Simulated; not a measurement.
**ThIn3: how well frozen cores do**

Aim: solve ThIn3 at one geometry with LAPW, all electrons, PAW with frozen cores and datasets made for this crystal, and see where they agree.

Program: an electronic-structure code. Level of theory: DFT PBE, scalar-relativistic. These are calculated values, not measurements.

**1. The starting structure**

It takes space group Pm-3m (No. 221, cubic). The conventional cell has a = 4.960 Å, b = 4.960 Å, c = 4.960 Å, α = 90.00°, β = 90.00°, γ = 90.00°. Around Th (site symmetry m-3m) lie 12 In at 3.51 Å. In (site symmetry 4/mmm) is surrounded by 4 Th at 3.51 Å and 8 In at 3.51 Å.

Coordinates:

```cif
data_structure
_symmetry_space_group_name_H-M 'P 1'
_symmetry_Int_Tables_number 1
_cell_length_a 4.9600
_cell_length_b 4.9600
_cell_length_c 4.9600
_cell_angle_alpha 90.000
_cell_angle_beta 90.000
_cell_angle_gamma 90.000
_cell_volume 122.02
loop_
_atom_site_label
_atom_site_type_symbol
_atom_site_fract_x
_atom_site_fract_y
_atom_site_fract_z
_atom_site_occupancy
Th1 Th 0.00000 0.00000 0.00000 1
In1 In 0.00000 0.50000 0.50000 1
In2 In 0.50000 0.00000 0.50000 1
In3 In 0.50000 0.50000 0.00000 1
```

The geometry is a database entry used as it stands. It may stem from high pressure or temperature, or be incomplete, so it serves as a test cell.

Atoms are numbered in the order of the input: Th1, In2, In3, In4.

**2. LAPW, all electrons**

File input.yaml:

```yaml
crystal:
  lattice:
    - [4.96, 0.0, 0.0]
    - [0.0, 4.96, 0.0]
    - [0.0, 0.0, 4.96]
  atoms:
    - { symbol: Th, position: [0.0, 0.0, 0.0] }
    - { symbol: In, position: [0.0, 0.5, 0.5] }
    - { symbol: In, position: [0.5, 0.0, 0.5] }
    - { symbol: In, position: [0.5, 0.5, 0.0] }
kpoints:
  mp_grid: { grid: [7, 7, 7] }
  band_path:
    path:
      - [0.0, 0.0, 0.0]
      - [0.0, 0.5, 0.0]
      - [0.5, 0.5, 0.0]
      - [0.0, 0.0, 0.0]
      - [0.5, 0.5, 0.5]
      - [0.0, 0.5, 0.0]
      - [0.5, 0.5, 0.5]
      - [0.5, 0.5, 0.0]
    npoints: 8
scf:
  occupations: { method: fermi_dirac, width: 0.08 }
hamiltonian:
  xc: pbe
  pseudopotentials: { kind: all_electron, lapw: { basis_error: 0.0005 } }
output:
  forces: true
  stress: true
  eigenvalues: true
  fatbands: true
  populations: true
  dos: { projected: true, de: 0.2, e_range: [-14, 8] }
```

Output:

```text
Th: projections on atomic orbitals take those of the free atom 1s2 2s2 2p6 3s2 3p6 3d10 4s2 4p6 4d10 4f14 5s2 5p6 5d10 5f0 6s2 6p6 6d2 7s2, of charge +0.00 (hamiltonian.pseudopotentials.projection_atoms)
In: projections on atomic orbitals take those of the free atom 1s2 2s2 2p6 3s2 3p6 3d10 4s2 4p6 4d10 5s2 5p1, of charge +0.00 (hamiltonian.pseudopotentials.projection_atoms)
LAPW: plane waves up to 6.471 Å⁻¹, error target 5.0e-4 eV per atom; small_component_spin mean_spin; In in spheres of 1.754 Å, 21 of its electrons in bands, Dirac shells []; Th in spheres of 1.754 Å, 28 of its electrons in bands, Dirac shells []
Engine: dft
Pseudopotentials: kind: all_electron
Pseudopotential: Th, LAPW, valence charge 28, Koelling and Harmon's equation, gaussian nucleus
Pseudopotential: In, LAPW, valence charge 21, Koelling and Harmon's equation, gaussian nucleus
Functional definition: PBE
  parameter kappa = 0.804
  parameter beta = 0.06672455060314922
  exchange = pbe_x(kappa = kappa, mu = beta*pi^2/3)
  correlation = pbe_c(beta = beta)
Crystal: 4 atoms, lattice volume = 122.024 Å³
Basis set: ecut = 159.55893002824845 eV, 587 PW (Γ), exchange–correlation at level 2
Bands: 55, of which v1, the nominal top of the filled ones, is band 46 counted from 1 (45 counted from 0)
Symmetry: 48 space group operations
Space group: Pm-3m (ITA 221), of the structure as read, at distance tolerance 5.0e-5 Å
k-points: 20 of 343
Non-local potential: Th, projectors of the file, none
Non-local potential: In, projectors of the file, none
Initial density: superposition of atomic densities (chi_scale 0.1, normalization cell, long waves kept (reshape's long-wave potential 0.00 eV rms))
Initial wavefunctions: plane waves of lowest kinetic energy (no species holds an atomic orbital)
Functional: x = pbe(κ = 0.804, μ = 0.2195149727645171), c = pbe(β = 0.06672455060314922)
iter 1 solved again at ethr=3.18e-4 eV; its pass at ethr=1.00e-1 eV (dr2=2.90e-1 eV) is discarded
SCF iter   1: F=—  HF=-1199442.035286 eV  |F-HF|=—  |Δ(HF+E_count)|=         —  Δρ=8.87e-3  dr2=2.90e-1  ethr=3.18e-4  ⟨swp⟩=2.5  Hψ=7025  notcnv=0
preconditioner: auto → Kerker (q_TF=auto, 2.598 Å⁻¹)  [metal: Δε(μ)=0.151 eV  Ē_g=12.596 eV  σ=0.080 eV  W_gap=0.44  n_scr=32 (ndim 8)  ℏωp=23.5 eV  f_vac=0.000  D(μ)=2.82/eV (n_scr^D=18)]
SCF iter   2: F=—  HF=-1199441.889212 eV  |F-HF|=—  |Δ(HF+E_count)|=   1.46e-1  Δρ=7.43e-3  dr2=1.43e-1  ethr=3.18e-4  ⟨swp⟩=2.2  Hψ=3686  notcnv=0
SCF iter   3: F=—  HF=-1199441.847825 eV  |F-HF|=—  |Δ(HF+E_count)|=   4.14e-2  Δρ=5.26e-3  dr2=7.30e-2  ethr=1.57e-4  ⟨swp⟩=2.0  Hψ=3534  notcnv=0
SCF iter   4: F=—  HF=-1199441.839836 eV  |F-HF|=—  |Δ(HF+E_count)|=   7.99e-3  Δρ=2.51e-3  dr2=1.99e-2  ethr=8.02e-5  ⟨swp⟩=2.0  Hψ=3513  notcnv=0
SCF iter   5: F=—  HF=-1199441.839781 eV  |F-HF|=—  |Δ(HF+E_count)|=         —  Δρ=8.46e-4  dr2=2.49e-3  ethr=2.18e-5  ⟨swp⟩=2.0  Hψ=3516  notcnv=0
the basis was enlarged: its passes take 310.9 KiB over the memory plan, 1 of 1 planned eigensolver slots
SCF iter   6: F=—  HF=-1199441.837825 eV  |F-HF|=—  |Δ(HF+E_count)|=   1.96e-3  Δρ=3.73e-4  dr2=2.85e-4  ethr=2.74e-6  ⟨swp⟩=2.1  Hψ=3526  notcnv=0
SCF iter   7: F=—  HF=-1199441.837612 eV  |F-HF|=—  |Δ(HF+E_count)|=   2.13e-4  Δρ=2.32e-4  dr2=7.91e-5  ethr=3.13e-7  ⟨swp⟩=2.0  Hψ=3521  notcnv=0
SCF iter   8: F=—  HF=-1199441.837648 eV  |F-HF|=—  |Δ(HF+E_count)|=   3.65e-5  Δρ=9.05e-5  dr2=2.35e-5  ethr=8.69e-8  ⟨swp⟩=2.9  Hψ=3552  notcnv=0
SCF iter   9: F=—  HF=-1199441.837651 eV  |F-HF|=—  |Δ(HF+E_count)|=   2.92e-6  Δρ=3.38e-5  dr2=6.07e-6  ethr=2.58e-8  ⟨swp⟩=2.9  Hψ=3553  notcnv=0
SCF iter  10: F=—  HF=-1199441.837650 eV  |F-HF|=—  |Δ(HF+E_count)|=   1.36e-6  Δρ=1.08e-5  dr2=6.54e-7  ethr=6.67e-9  ⟨swp⟩=2.0  Hψ=3520  notcnv=0
SCF iter  11: F=—  HF=-1199441.837650 eV  |F-HF|=—  |Δ(HF+E_count)|=   8.66e-8  Δρ=4.31e-6  dr2=1.11e-7  ethr=7.19e-10  ⟨swp⟩=2.0  Hψ=3520  notcnv=0
iter 12 solved again at ethr=7.58e-12 eV; its pass at ethr=1.22e-10 eV (dr2=6.90e-9 eV) is discarded
SCF iter  12: F=-1199441.837650 eV  HF=-1199441.837650 eV  |F-HF|=8.38e-9  |Δ(HF+E_count)|=   3.19e-8  Δρ=1.29e-6  dr2=6.89e-9  ethr=7.58e-12  ⟨swp⟩=2.0  Hψ=5781  notcnv=0
SCF 1 converged in 12 iterations: F = -1199441.837650 eV  dr2 = 6.89e-9
NSCF: frozen V_eff on 57 k-points
SCF converged after 12 iterations
Free energy (F): -1199441.837650 eV
Harris-Foulkes:  -1199441.837650 eV  (|F-HF|=8.38e-9)
Internal energy: -1199441.788065 eV  (E = F + TS)
E sigma→0 (E₀):  -1199441.812857 eV
Entropy (-TS):   -0.049585 eV (-12.396 meV/atom)
Fermi energy:    13.997333 eV
--- Per-component energies (eV) ---
  E_band       = -3359.833210
  E_kinetic    = 1362833.150864
  E_xc         = -25493.847271
  E_electrostatic = -2536781.091657  (all electrons and nuclei)
  E_smearing   = -0.049585  (= −TS)
  E_closure    = 0.000000  (closes the sum)
  E_atoms      = -1199425.861128  (free atoms, spherical and without spin; not in F)
  Σ components = -1199441.837650   (vs F -1199441.837650, Δ=0.00e0)
  Basis errors (estimates in eV, not in F): energy 1.2e-4 per atom: plane waves 9.6e-5 (4.8e-5 summed), levels above the bands 1.0e-15, relativity 1.3e-8, radial functions 2.0e-5, core shells 6.8e-7; eigenvalues (radial functions only) 6.6e-7; not estimated: angular momenta, meshes, grids; target (lapw.basis_error) 5.0e-4; muffin-tin radii In 1.754 Å, Th 1.754 Å
--- Forces (eV/Å), atoms counted from 1 ---
  atom   1  Th     0.00000000     0.00000000     0.00000000
  atom   2  In     0.00000000     0.00000000     0.00000000
  atom   3  In    -0.00000000     0.00000000     0.00000000
  atom   4  In     0.00000000     0.00000000    -0.00000000
  max |Σ_I F_I| component: 1.97e-30 eV/Å
--- Stress (GPa, compression-positive) ---
       -6.231196       0.000000       0.000000
        0.000000      -6.231196       0.000000
        0.000000       0.000000      -6.231196
  P = ⅓ Tr σ = -6.2312 GPa (-62.312 kbar)
--- Band table (eV; the first three rows and the last of 20) ---
  k-point 0: bands = ["-170.4745", "-170.4745", "-170.4745", "-101.2437", "-101.2435", "-101.2435", "-71.0564", "-71.0564", "-71.0449", "-71.0449", "-71.0449", "-59.7492", "-59.7492", "-59.7492", "-59.7055", "-59.7055", "-59.7055", "-59.7053", "-59.7053", "-59.7053", "-26.3662", "-4.1633", "-4.1633", "-4.1633", "-0.4572", "-0.4572", "-0.4572", "-0.4569", "-0.3325", "-0.3325", "-0.2770", "-0.2770", "-0.2770", "-0.2346", "-0.2346", "-0.1209", "-0.1209", "-0.1209", "-0.1186", "5.8422", "10.7226", "10.7226", "12.8863", "12.8863", "12.8863", "14.7602", "14.7602", "14.7602", "15.4390", "15.5213", "15.5213", "15.5213", "15.8653", "15.8653", "15.8653"]
  k-point 1: bands = ["-170.4745", "-170.4745", "-170.4745", "-101.2436", "-101.2435", "-101.2435", "-71.0564", "-71.0564", "-71.0449", "-71.0449", "-71.0449", "-59.7492", "-59.7492", "-59.7492", "-59.7055", "-59.7055", "-59.7055", "-59.7053", "-59.7053", "-59.7053", "-26.3660", "-4.1809", "-4.1655", "-4.1655", "-0.4539", "-0.4440", "-0.4408", "-0.4408", "-0.3281", "-0.3223", "-0.2802", "-0.2710", "-0.2710", "-0.2419", "-0.2344", "-0.1377", "-0.1377", "-0.1265", "-0.1209", "6.0009", "10.2345", "10.8231", "12.8329", "12.8329", "13.1078", "14.4057", "14.6022", "14.6022", "15.4258", "15.5269", "15.5269", "15.5427", "15.7861", "16.0600", "16.0600"]
  k-point 2: bands = ["-170.4745", "-170.4745", "-170.4745", "-101.2436", "-101.2435", "-101.2435", "-71.0564", "-71.0564", "-71.0449", "-71.0449", "-71.0449", "-59.7492", "-59.7492", "-59.7492", "-59.7055", "-59.7054", "-59.7054", "-59.7053", "-59.7053", "-59.7053", "-26.3657", "-4.2197", "-4.1702", "-4.1702", "-0.4461", "-0.4102", "-0.3951", "-0.3951", "-0.3183", "-0.2954", "-0.2879", "-0.2635", "-0.2580", "-0.2580", "-0.2343", "-0.1838", "-0.1838", "-0.1481", "-0.1208", "6.4614", "9.2180", "11.1144", "12.6753", "12.6753", "13.5838", "13.7112", "14.4917", "14.4917", "15.4071", "15.5340", "15.5340", "15.5802", "15.6697", "16.0625", "16.3641"]
  k-point 19: bands = ["-170.4745", "-170.4745", "-170.4745", "-101.2436", "-101.2435", "-101.2435", "-71.0564", "-71.0564", "-71.0449", "-71.0449", "-71.0449", "-59.7509", "-59.7483", "-59.7483", "-59.7063", "-59.7063", "-59.7063", "-59.7045", "-59.7045", "-59.7045", "-26.3640", "-4.2176", "-4.2136", "-4.2136", "-0.3863", "-0.3771", "-0.3745", "-0.3745", "-0.3422", "-0.3422", "-0.3319", "-0.2714", "-0.2628", "-0.2628", "-0.2463", "-0.2463", "-0.1405", "-0.1405", "-0.1298", "8.7845", "9.1438", "9.1438", "11.4548", "12.2963", "12.5814", "12.5814", "15.2972", "15.3075", "15.3075", "15.4271", "15.4271", "15.4300", "15.6822", "15.9427", "16.6170"]
--- Löwdin populations: 4 sites ---
  site symbol       q [e]
     0     Th     89.6121
     1     In     49.1168
     2     In     49.1168
     3     In     49.1168
  spilling = 0.000158 (of n_electrons = 237.000000)
```

Wall time 50 s (1 thread, shared host).

This run gives: pressure -6.23 GPa; no gap.

Levels at the path's labelled points, in eV from the Fermi level:

```csv
point,band 42,band 43,band 44,band 45,band 46,band 47,band 48
Γ,-3.27,-1.11,-1.11,-1.11,0.76,0.76,0.76
X,-2.39,-1.49,-1.49,-1.32,0.54,0.54,1.03
M,-4.82,-3.33,-0.72,-0.72,0.75,0.78,0.78
Γ,-3.27,-1.11,-1.11,-1.11,0.76,0.76,0.76
R,-4.92,-2.89,-1.43,-1.43,-1.43,1.32,1.32
X,-2.39,-1.49,-1.49,-1.32,0.54,0.54,1.03
R,-4.92,-2.89,-1.43,-1.43,-1.43,1.32,1.32
M,-4.82,-3.33,-0.72,-0.72,0.75,0.78,0.78
```

States per cell, counted by energy window (eV from the Fermi level, on a grid of 0.20 eV):

```csv
from,to,total,Th 5f,In 5p,Th 6d,In 5s
-9,-8,0.00,0.00,0.00,0.00,0.00
-8,-7,0.42,0.00,0.09,0.00,0.23
-7,-6,1.11,0.00,0.35,0.07,0.59
-6,-5,1.09,0.00,0.33,0.13,0.55
-5,-4,2.24,0.02,0.49,0.34,1.30
-4,-3,1.06,0.02,0.19,0.22,0.61
-3,-2,1.07,0.02,0.62,0.19,0.13
-2,-1,3.18,0.07,1.91,0.97,0.12
-1,0,2.39,0.20,1.13,0.82,0.18
0,1,3.94,1.63,1.22,0.71,0.28
1,2,11.69,9.48,0.67,1.19,0.15
```

(Continued in part 2 of 2.)
